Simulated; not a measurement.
# HfB: element swaps in one structure, part 2 of 2

The structure type of HfB is kept and its elements are changed: Hf → Ti; Hf → Zr. Wanted are volume, gap and formation energy of each.

DFT PBEsol, scalar-relativistic, plane waves, PAW. The steps go on from the part before.

## (7) Quick check of gap, pressure and forces (ZrB)

input.yaml

```yaml
crystal:
  lattice:
    - [0.0, 2.3939476695, 2.3939476695]
    - [2.3939476695, 0.0, 2.3939476695]
    - [2.3939476695, 2.3939476695, 0.0]
  atoms:
    - { symbol: Zr, position: [0.5, 0.5, 0.5] }
    - { symbol: B, position: [0.0, 0.0, 0.0] }
basis:
  ecutwfc: 420
kpoints:
  mp_grid: { grid: [6, 6, 6] }
hamiltonian:
  xc: pbesol
scf:
  occupations: { method: gaussian, width: 0.1 }
output:
  forces: true
  stress: true
  eigenvalues: true
```

The run is started by

```
> dft run input.yaml --threads 1 --pin off --max-ram 2560MiB --backend cpu --events-out ev --progress --plain --runs-dir out
```

Standard output, shortened:

```text
Warning: RAYON_NUM_THREADS=1 ignored (pool sized by the plan → 1); use --threads N
[...]
Pseudopotentials: kind: paw
Pseudopotential: Zr, paw, valence charge 12, recommended cutoff 420 eV (normal), Zr.paw
Pseudopotential: B, paw, valence charge 3, recommended cutoff 420 eV (normal), B.paw
Functional definition: PBEsol
[...]
Crystal: 2 atoms, lattice volume = 27.439 Å³
Basis set: ecut = 420 eV, 537 PW (Γ), exchange–correlation on 48×48×48 points (8 copies of the dense FFT grid, shifted against one another)
Bands: 12, of which v1, the nominal top of the filled ones, is band 8 counted from 1 (7 counted from 0)
Symmetry: 48 space group operations
Space group: Fm-3m (ITA 225), of the structure as read, at distance tolerance 3.0e-5 Å
k-points: 16 of 216
[...]
SCF iter   1: F=—  HF=-4282.089857 eV  |F-HF|=—  |Δ(HF+E_count)|=         —  Δρ=4.78e-3  dr2=7.17e-3  ethr=1.77e-3  ⟨swp⟩=4.9  Hψ=965  notcnv=0
[...]
SCF iter   6: F=-4282.087123 eV  HF=-4282.087123 eV  |F-HF|=4.80e-10  |Δ(HF+E_count)|=   2.74e-8  Δρ=2.16e-6  dr2=8.57e-10  ethr=3.47e-10  ⟨swp⟩=3.6  Hψ=751  notcnv=0
[...]
SCF converged after 6 iterations
Free energy (F): -4282.087123 eV
[...]
E sigma→0 (E₀):  -4282.082184 eV
Entropy (-TS):   -0.009877 eV (-4.938 meV/atom)
Fermi energy:    12.906399 eV
[...]
--- Forces (eV/Å), atoms counted from 1 ---
  atom   1  Zr     0.00000000    -0.00000000    -0.00000000
  atom   2  B     -0.00000000     0.00000000     0.00000000
[...]
--- Stress (GPa, compression-positive) ---
        8.631159       0.000000       0.000000
        0.000000       8.631159       0.000000
        0.000000      -0.000000       8.631159
  P = ⅓ Tr σ = 8.6312 GPa (86.312 kbar)
--- Band table (eV; the first three rows and the last of 16) ---
  k-point 0: bands = ["-33.9500", "-11.7775", "-11.7775", "-11.7775", "4.9256", "14.8907", "14.8907", "14.8907", "16.4775", "16.4775", "16.7288", "16.7288"]
[...]
```

Wall time 0.47 s (1 thread of Intel Xeon 6975P-C (Granite Rapids), shared host); peak memory 0.32 GiB.

Read-out: pressure 8.6 GPa, largest force 0.00 eV/Å, gap on this mesh none (metal). With stress or forces this large, a rough relaxation on a coarse mesh goes ahead of the careful one.

## (8) Coarse relaxation (ZrB)

input.yaml: that of step 7 with these lines changed.

```diff
@@ -11,3 +11,3 @@
 kpoints:
-  mp_grid: { grid: [6, 6, 6] }
+  mp_grid: { grid: [8, 8, 8] }
 hamiltonian:
@@ -20 +20,6 @@
   eigenvalues: true
+relax:
+  adjacent_minimum: "off"
+  f_tol: 0.05
+  max_steps: 60
+  cell: { stress_tol: 0.5 }
```

The run is started by

```
> dft run input.yaml --threads 1 --pin off --max-ram 2560MiB --backend cpu --events-out ev --progress --plain --runs-dir out
```

Standard output:

```text
Warning: RAYON_NUM_THREADS=1 ignored (pool sized by the plan → 1); use --threads N
[... 7 set-up lines as earlier in the session ...]
Crystal: 2 atoms, lattice volume = 27.439 Å³
Basis set: ecut = 420 eV, 537 PW (Γ), exchange–correlation on 48×48×48 points (8 copies of the dense FFT grid, shifted against one another)
Bands: 12, of which v1, the nominal top of the filled ones, is band 8 counted from 1 (7 counted from 0)
[... 2 set-up lines as earlier in the session ...]
k-points: 29 of 512
Non-local potential: Zr, projectors of the file, l = 0: 3, l = 1: 2, l = 2: 2, l = 3: 2
[... 2 set-up lines as earlier in the session ...]
PAW frozen core: Zr, regenerated for the run's functional, and the local potential with it (the file was generated under x = pbe(κ = 0.804, μ = 0.2195149727645171), c = pbe(β = 0.06672455060314922))
[... 1 set-up line as earlier in the session ...]
PAW one-centre angular grid: Zr, 590 points (default); XC on 64 Gauss nodes
[... 4 set-up lines as earlier in the session ...]
SCF iter   1: F=—  HF=-4282.071477 eV  |F-HF|=—  |Δ(HF+E_count)|=         —  Δρ=4.38e-3  dr2=5.88e-3  ethr=1.77e-3  ⟨swp⟩=5.0  Hψ=1742  notcnv=0
preconditioner: auto → none  [metal: Δε(μ)=0.070 eV  Ē_g=17.957 eV  σ=0.100 eV  W_gap=0.38  n_scr=8 (ndim 8)  ℏωp=25.6 eV  f_vac=0.000  D(μ)=1.55/eV (n_scr^D=14)  sad-step TF]
SCF iter   2: F=—  HF=-4282.069847 eV  |F-HF|=—  |Δ(HF+E_count)|=   1.63e-3  Δρ=2.47e-3  dr2=1.79e-3  ethr=3.92e-5  ⟨swp⟩=1.1  Hψ=591  notcnv=0
SCF iter   3: F=—  HF=-4282.069240 eV  |F-HF|=—  |Δ(HF+E_count)|=   6.08e-4  Δρ=4.35e-4  dr2=7.83e-5  ethr=1.19e-5  ⟨swp⟩=2.5  Hψ=475  notcnv=0
SCF iter   4: F=—  HF=-4282.069222 eV  |F-HF|=—  |Δ(HF+E_count)|=   1.79e-5  Δρ=1.75e-4  dr2=1.09e-5  ethr=5.22e-7  ⟨swp⟩=2.0  Hψ=431  notcnv=0
SCF iter   5: F=—  HF=-4282.069218 eV  |F-HF|=—  |Δ(HF+E_count)|=   3.58e-6  Δρ=3.23e-5  dr2=8.13e-8  ethr=7.24e-8  ⟨swp⟩=2.7  Hψ=515  notcnv=0
SCF iter   6: F=-4282.069218 eV  HF=-4282.069218 eV  |F-HF|=2.88e-9  |Δ(HF+E_count)|=   4.56e-8  Δρ=5.13e-6  dr2=5.12e-9  ethr=5.42e-10  ⟨swp⟩=5.4  Hψ=1418  notcnv=0
SCF 1 converged in 6 iterations: F = -4282.069218 eV  dr2 = 5.12e-9
relax step   1: F+E_penalty+E_count = -4282.06921805 eV  Δ(F+E_penalty+E_count) = +0.000e0 eV  max|allowed force component| = 2.261e-29 eV/Å  Δτ_max = 0.0000 Å  P = +8.711 GPa  Ω = 27.439 Å³  (6 SCF iters, dr2 threshold 1.00e-7 eV, accepted)
Crystal: 2 atoms, lattice volume = 29.938 Å³
Basis set: ecut = 420 eV, 561 PW (Γ), exchange–correlation on 48×48×48 points (8 copies of the dense FFT grid, shifted against one another)
[... 2 set-up lines as earlier in the session ...]
iter 1 solved again at ethr=1.61e-4 eV; its pass at ethr=3.10e-3 eV (dr2=2.41e-2 eV) is discarded
SCF iter   1: F=—  HF=-4282.085175 eV  |F-HF|=—  |Δ(HF+E_count)|=         —  Δρ=7.30e-3  dr2=2.55e-2  ethr=1.61e-4  ⟨swp⟩=1.0  Hψ=2360  notcnv=0
preconditioner: auto → none  [metal: Δε(μ)=0.083 eV  Ē_g=6.965 eV  σ=0.100 eV  W_gap=0.44  n_scr=8 (ndim 8)  ℏωp=18.0 eV  f_vac=0.000  D(μ)=1.62/eV (n_scr^D=14)]
SCF iter   2: F=—  HF=-4282.078455 eV  |F-HF|=—  |Δ(HF+E_count)|=   6.72e-3  Δρ=2.28e-3  dr2=2.39e-3  ethr=1.61e-4  ⟨swp⟩=2.0  Hψ=412  notcnv=0
SCF iter   3: F=—  HF=-4282.077814 eV  |F-HF|=—  |Δ(HF+E_count)|=   6.41e-4  Δρ=2.59e-4  dr2=1.10e-5  ethr=1.59e-5  ⟨swp⟩=2.0  Hψ=429  notcnv=0
SCF iter   4: F=—  HF=-4282.077819 eV  |F-HF|=—  |Δ(HF+E_count)|=   4.30e-6  Δρ=2.17e-5  dr2=6.95e-8  ethr=7.36e-8  ⟨swp⟩=2.2  Hψ=449  notcnv=0
iter 5 did not close the SCF: its close was put off for the readings that it lacked (scf_convergence_deferred on its scf_iter line)
SCF iter   5: F=-4282.077819 eV  HF=-4282.077819 eV  |F-HF|=2.09e-10  |Δ(HF+E_count)|=   5.58e-9  Δρ=4.69e-6  dr2=1.87e-9  ethr=4.64e-10  ⟨swp⟩=2.0  Hψ=552  notcnv=0
SCF iter   6: F=-4282.077819 eV  HF=-4282.077819 eV  |F-HF|=9.91e-11  |Δ(HF+E_count)|=  4.56e-10  Δρ=6.40e-7  dr2=1.29e-10  ethr=1.25e-11  ⟨swp⟩=1.9  Hψ=933  notcnv=0
SCF 2 converged in 6 iterations: F = -4282.077819 eV  dr2 = 1.29e-10
relax step   2: F+E_penalty+E_count = -4282.07781872 eV  Δ(F+E_penalty+E_count) = -8.601e-3 eV  max|allowed force component| = 7.494e-30 eV/Å  Δτ_max = 0.0000 Å  P = -6.386 GPa  Ω = 29.938 Å³  energy of the carried Pulay correction = -1.246e-3 eV  (6 SCF iters, dr2 threshold 2.00e-7 eV, accepted)
Crystal: 2 atoms, lattice volume = 28.828 Å³
iter 1 solved again at ethr=3.39e-5 eV; its pass at ethr=3.10e-3 eV (dr2=5.09e-3 eV) is discarded
SCF iter   1: F=—  HF=-4282.103934 eV  |F-HF|=—  |Δ(HF+E_count)|=         —  Δρ=3.02e-3  dr2=4.10e-3  ethr=3.39e-5  ⟨swp⟩=1.0  Hψ=2267  notcnv=0
preconditioner: auto → none  [insulator: Δε(μ)=0.098 eV  Ē_g=7.230 eV  σ=0.100 eV  W_gap=0.51  n_scr=8 (ndim 8)  ℏωp=18.3 eV  f_vac=0.000  D(μ)=1.42/eV (n_scr^D=14)  ε∞_Penn≈7.4]
SCF iter   2: F=—  HF=-4282.102855 eV  |F-HF|=—  |Δ(HF+E_count)|=   1.08e-3  Δρ=1.02e-3  dr2=4.64e-4  ethr=2.73e-5  ⟨swp⟩=2.0  Hψ=443  notcnv=0
SCF iter   3: F=—  HF=-4282.102715 eV  |F-HF|=—  |Δ(HF+E_count)|=   1.40e-4  Δρ=2.84e-4  dr2=1.57e-5  ethr=3.10e-6  ⟨swp⟩=2.0  Hψ=438  notcnv=0
SCF iter   4: F=—  HF=-4282.102716 eV  |F-HF|=—  |Δ(HF+E_count)|=   7.45e-7  Δρ=5.92e-5  dr2=3.09e-7  ethr=1.05e-7  ⟨swp⟩=2.5  Hψ=557  notcnv=0
SCF iter   5: F=-4282.102716 eV  HF=-4282.102716 eV  |F-HF|=1.03e-7  |Δ(HF+E_count)|=   1.98e-7  Δρ=2.40e-5  dr2=1.34e-7  ethr=1.33e-9  ⟨swp⟩=5.0  Hψ=1636  notcnv=0
SCF 3 converged in 5 iterations: F = -4282.102716 eV  dr2 = 1.34e-7
relax step   3: F+E_penalty+E_count = -4282.10271564 eV  Δ(F+E_penalty+E_count) = -2.490e-2 eV  max|allowed force component| = 1.113e-29 eV/Å  Δτ_max = 0.0000 Å  P = -0.457 GPa  Ω = 28.828 Å³  energy of the carried Pulay correction = -7.062e-4 eV  (5 SCF iters, dr2 threshold 2.00e-7 eV, accepted)
[... 1 set-up line as earlier in the session ...]
iter 1 solved again at ethr=2.91e-8 eV; its pass at ethr=3.10e-3 eV (dr2=4.36e-6 eV) is discarded
SCF iter   1: F=—  HF=-4282.103547 eV  |F-HF|=—  |Δ(HF+E_count)|=         —  Δρ=8.45e-5  dr2=2.79e-7  ethr=2.91e-8  ⟨swp⟩=3.2  Hψ=2836  notcnv=0
preconditioner: auto → none  [insulator: Δε(μ)=0.098 eV  Ē_g=7.215 eV  σ=0.100 eV  W_gap=0.51  n_scr=8 (ndim 8)  ℏωp=18.3 eV  f_vac=0.000  D(μ)=1.48/eV (n_scr^D=14)  ε∞_Penn≈7.4]
SCF iter   2: F=—  HF=-4282.103548 eV  |F-HF|=—  |Δ(HF+E_count)|=   4.79e-7  Δρ=4.16e-5  dr2=4.83e-8  ethr=1.86e-9  ⟨swp⟩=2.6  Hψ=521  notcnv=0
SCF iter   3: F=-4282.103548 eV  HF=-4282.103548 eV  |F-HF|=3.67e-9  |Δ(HF+E_count)|=   1.63e-7  Δρ=6.03e-6  dr2=1.02e-9  ethr=1.33e-11  ⟨swp⟩=3.0  Hψ=1319  notcnv=0
SCF 4 converged in 3 iterations: F = -4282.103548 eV  dr2 = 1.02e-9
relax step   4: F+E_penalty+E_count = -4282.10354773 eV  Δ(F+E_penalty+E_count) = -8.321e-4 eV  max|allowed force component| = 1.093e-29 eV/Å  Δτ_max = 0.0000 Å  P = -0.423 GPa  Ω = 28.828 Å³  stress off target by 4.23e-1 GPa  SCF on the basis re-selected at this cell (its energy is not comparable with the rows above)  (3 SCF iters)
basis re-selected at this cell: Δ(F+E_penalty+E_count) = -8.321e-4 eV, ΔP = +0.035 GPa vs the last step (what re-selecting the basis moved, of the pressure what is left beyond the Pulay correction that the steps carried, after the strain that the cell walked since its last selection, with what the two solves' SCF thresholds leave and, on support functions, any second-order correction that the steps lacked; it is no measure of the basis error at this ecutwfc). This SCF's stress stands 4.23e-1 GPa from its target on what of the cell is left free (relax.cell.stress_tol is 5.00e-1 GPa) and its largest allowed force component is 1.09e-29 eV/Å (relax.f_tol is 5.00e-2 eV/Å): within both
SCF converged after 3 iterations
Free energy (F): -4282.103548 eV
Harris-Foulkes:  -4282.103548 eV  (|F-HF|=3.67e-9)
Internal energy: -4282.096136 eV  (E = F + TS)
E sigma→0 (E₀):  -4282.099842 eV
Entropy (-TS):   -0.007411 eV (-3.706 meV/atom)
Fermi energy:    12.406907 eV
--- Per-component energies (eV) ---
  E_band       = -78.102354
  E_kinetic    = 379.601787
  E_local      = -628.870842  (includes V_loc(G=0)·N_el)
  E_nonlocal   = 93.394442
  E_hartree    = 195.157018
  E_xc         = -192.547179
  E_vxc        = -228.584589  (∫ρ·V_xc dr)
  E_paw        = -2975.304754  (= ΣΔE_a)
  E_vpaw       = -83.957290  (= ΣTr[D̂ρ^β])
  E_aug_tail   = 0.000022  (compensation charges beyond the density's cutoff)
  E_ewald      = -1153.707061
  E_core_change = 0.180431  (= ΣΔE_core)
  E_smearing   = -0.007411  (= −TS)
  E_closure    = 0.000000  (closes the sum)
  Σ components = -4282.103548   (vs F -4282.103548, Δ=0.00e0)
--- Forces (eV/Å), atoms counted from 1 ---
  atom   1  Zr     0.00000000     0.00000000    -0.00000000
  atom   2  B     -0.00000000     0.00000000    -0.00000000
  max |Σ_I F_I| component: 2.23e-29 eV/Å
--- Stress (GPa, compression-positive) ---
       -0.422559      -0.000000      -0.000000
       -0.000000      -0.422559      -0.000000
       -0.000000      -0.000000      -0.422559
  P = ⅓ Tr σ = -0.4226 GPa (-4.226 kbar)
--- Band table (eV; the first three rows and the last of 29) ---
  k-point 0: bands = ["-34.8851", "-12.7333", "-12.7333", "-12.7333", "4.3067", "14.1168", "14.1168", "14.1168", "15.5906", "15.5906", "15.8968", "15.8968"]
  k-point 1: bands = ["-34.8756", "-12.8248", "-12.7425", "-12.7425", "4.6618", "13.1438", "13.6091", "13.6091", "14.7325", "14.7325", "16.2731", "17.9712"]
  k-point 2: bands = ["-34.8525", "-13.0391", "-12.7646", "-12.7646", "5.6257", "11.5133", "12.3174", "12.3174", "15.5243", "15.5243", "16.7476", "20.4453"]
  k-point 28: bands = ["-34.7978", "-13.1078", "-13.1078", "-12.9482", "7.0555", "11.3096", "11.3096", "11.4808", "16.9236", "16.9236", "18.2657", "19.3859"]
--- Relaxed structure (3 steps of the walk, 3 accepted, 1 SCFs on fresh bases) ---
  F+E_penalty+E_count = -4282.10354773 eV   max|allowed force component| = 1.093e-29 eV/Å   (the final SCF, on the basis selected at the relaxed cell)
  cell:  # Å, volume = 28.8277 Å³
    - [1.5286116098686787e-34, 2.433660815123782, 2.433660815123782]
    - [2.433660815123782, 7.643058049343385e-34, 2.433660815123782]
    - [2.433660815123782, 2.433660815123782, 1.5286116098686771e-33]
  atoms:
    - { symbol: Zr, position: [0.5, 0.5, 0.5] }
    - { symbol: B, position: [3.352081669903447e-36, -2.6816653359153454e-35, -2.6816653359156886e-35] }
```

Run time: 2.1 s. Hardware: 1 thread of Intel Xeon 6975P-C (Granite Rapids), shared host; peak memory 0.35 GiB.

The steps of the relaxation:

| step | energy from step 1 (eV/cell) | largest force component (eV/Å) | pressure (GPa) | volume (Å³) |
| --- | --- | --- | --- | --- |
| 1 | 0.0000 | 0.0000 | 8.71 | 27.44 |
| 2 | -0.0086 | 0.0000 | -6.39 | 29.94 |
| 3 | -0.0335 | 0.0000 | -0.46 | 28.83 |
| 4 | -0.0343 | 0.0000 | -0.42 | 28.83 |

Step 1 is the start. Step 4 repeats the geometry before it on a plane-wave basis chosen anew for that cell, so its energy need not be comparable with the rows above.

Lengths and angles in the start's conventional setting:

|  | before | after | change |
| --- | --- | --- | --- |
| a (Å) | 4.788 | 4.867 | +1.7 % |
| b (Å) | 4.788 | 4.867 | +1.7 % |
| c (Å) | 4.788 | 4.867 | +1.7 % |
| volume (Å³/atom) | 13.72 | 14.41 | +5.1 % |
| shortest distance (Å) | 2.394 | 2.434 | +1.7 % |
| space group (0.01 Å) | Fm-3m | Fm-3m | same |

Forces and stress were held to the start's 48 operations: a distortion of lower symmetry was not tested.

## (9) Full relaxation (ZrB)

input.yaml

```yaml
crystal:
  lattice:
    - [0.0, 2.4336608151, 2.4336608151]
    - [2.4336608151, 0.0, 2.4336608151]
    - [2.4336608151, 2.4336608151, 0.0]
  atoms:
    - { symbol: Zr, position: [0.5, 0.5, 0.5] }
    - { symbol: B, position: [0.0, 0.0, 0.0] }
basis:
  ecutwfc: 420
kpoints:
  mp_grid: { grid: [14, 14, 14] }
hamiltonian:
  xc: pbesol
scf:
  occupations: { method: gaussian, width: 0.1 }
output:
  forces: true
  stress: true
  eigenvalues: true
relax:
  adjacent_minimum: "off"
  f_tol: 0.01
  max_steps: 60
  cell: { stress_tol: 0.1 }
```

The run is started by

```
> dft run input.yaml --threads 1 --pin off --max-ram 2560MiB --backend cpu --events-out ev --progress --plain --runs-dir out
```

Standard output, shortened:

```text
Warning: RAYON_NUM_THREADS=1 ignored (pool sized by the plan → 1); use --threads N
[...]
[... 4 set-up lines as earlier in the session ...]
[...]
Crystal: 2 atoms, lattice volume = 28.828 Å³
Basis set: ecut = 420 eV, 537 PW (Γ), exchange–correlation on 48×48×48 points (8 copies of the dense FFT grid, shifted against one another)
Bands: 12, of which v1, the nominal top of the filled ones, is band 8 counted from 1 (7 counted from 0)
[... 1 set-up line as earlier in the session ...]
Space group: Fm-3m (ITA 225), of the structure as read, at distance tolerance 3.1e-5 Å
k-points: 104 of 2744
[...]
SCF iter   1: F=—  HF=-4282.111434 eV  |F-HF|=—  |Δ(HF+E_count)|=         —  Δρ=4.41e-3  dr2=6.52e-3  ethr=1.77e-3  ⟨swp⟩=4.9  Hψ=6238  notcnv=0
[...]
--- Stress (GPa, compression-positive) ---
       -0.004473      -0.000000       0.000000
       -0.000000      -0.004473      -0.000000
        0.000000       0.000000      -0.004473
  P = ⅓ Tr σ = -0.0045 GPa (-0.045 kbar)
--- Band table (eV; the first three rows and the last of 104) ---
  k-point 0: bands = ["-34.8245", "-12.6717", "-12.6717", "-12.6717", "4.3422", "14.1664", "14.1664", "14.1664", "15.6466", "15.6466", "15.9431", "15.9431"]
[...]
--- Relaxed structure (3 steps of the walk, 2 accepted, 1 SCFs on fresh bases) ---
  F+E_penalty+E_count = -4282.10907251 eV   max|allowed force component| = 2.074e-29 eV/Å   (the final SCF, on the basis selected at the relaxed cell)
  cell:  # Å, volume = 28.7374 Å³
    - [-1.5923037602798719e-34, 2.431116939709217, 2.431116939709217]
    - [2.431116939709217, -2.0381488131582358e-34, 2.431116939709217]
    - [2.431116939709217, 2.431116939709217, -6.369215041119485e-36]
  atoms:
    - { symbol: Zr, position: [0.5, 0.5, 0.5] }
    - { symbol: B, position: [1.8134281745103785e-47, -1.5978785723721941e-47, -2.3007577097793177e-47] }
```

Wall time 5.4 s (1 thread of Intel Xeon 6975P-C (Granite Rapids), shared host); peak memory 0.4 GiB.

The steps of the relaxation:

```csv
step,energy from step 1 (eV/cell),largest force component (eV/Å),pressure (GPa),volume (Å³)
1,0.0000,0.0000,-0.53,28.83
2,-0.0001,0.0000,0.56,28.64
3,-0.0002,0.0000,0.00,28.74
4,-0.0002,0.0000,0.00,28.74
```

Step 1 is the start. Step 4 repeats the geometry before it on a plane-wave basis chosen anew for that cell, so its energy need not be comparable with the rows above. Step 2 was tried and not accepted.

Lengths and angles in the start's conventional setting:

|  | before | after | change |
| --- | --- | --- | --- |
| a (Å) | 4.867 | 4.862 | -0.1 % |
| b (Å) | 4.867 | 4.862 | -0.1 % |
| c (Å) | 4.867 | 4.862 | -0.1 % |
| volume (Å³/atom) | 14.41 | 14.37 | -0.3 % |
| shortest distance (Å) | 2.434 | 2.431 | -0.1 % |
| space group (0.01 Å) | Fm-3m | Fm-3m | same |

Forces and stress were held to the start's 48 operations: a distortion of lower symmetry was not tested.

## (10) The crystals compared

Lengths are those of the vectors of the cell that was run:

| swap | formula | volume (Å³/atom) | a (Å) | b (Å) | c (Å) | gap (eV) | space group | ΔH_f (eV/atom) |
| --- | --- | --- | --- | --- | --- | --- | --- | --- |
| none | HfB | 13.72 | 3.386 | 3.386 | 3.386 | metal | Fm-3m (225) | -0.436 |
| Hf → Ti | TiB | 11.31 | 3.175 | 3.175 | 3.175 | metal | Fm-3m (225) | -0.347 |
| Hf → Zr | ZrB | 14.37 | 3.438 | 3.438 | 3.438 | metal | Fm-3m (225) | -0.401 |

Lengths are those of the computed cell. ΔH_f is taken against the elements in their standard states, computed with the same functional; temperature and zero-point motion are left out.

## (11) What came out

This closing draws on all 2 parts.

| quantity | value |
| --- | --- |
| Hf → Ti (TiB) | 11.31 Å³/atom, gap none (metal), ΔH_f -0.35 eV/atom |
| Hf → Zr (ZrB) | 14.37 Å³/atom, gap none (metal), ΔH_f -0.40 eV/atom |

The volume per atom runs from -17.6 % (TiB) to +4.7 % (ZrB) against the relaxed parent. All of them are metals at this level. HfB has the lowest formation energy in this structure (-0.44 eV/atom). A negative value alone does not show stability: other structures and competing compounds were not computed. Spin-orbit coupling is left out for Hf.
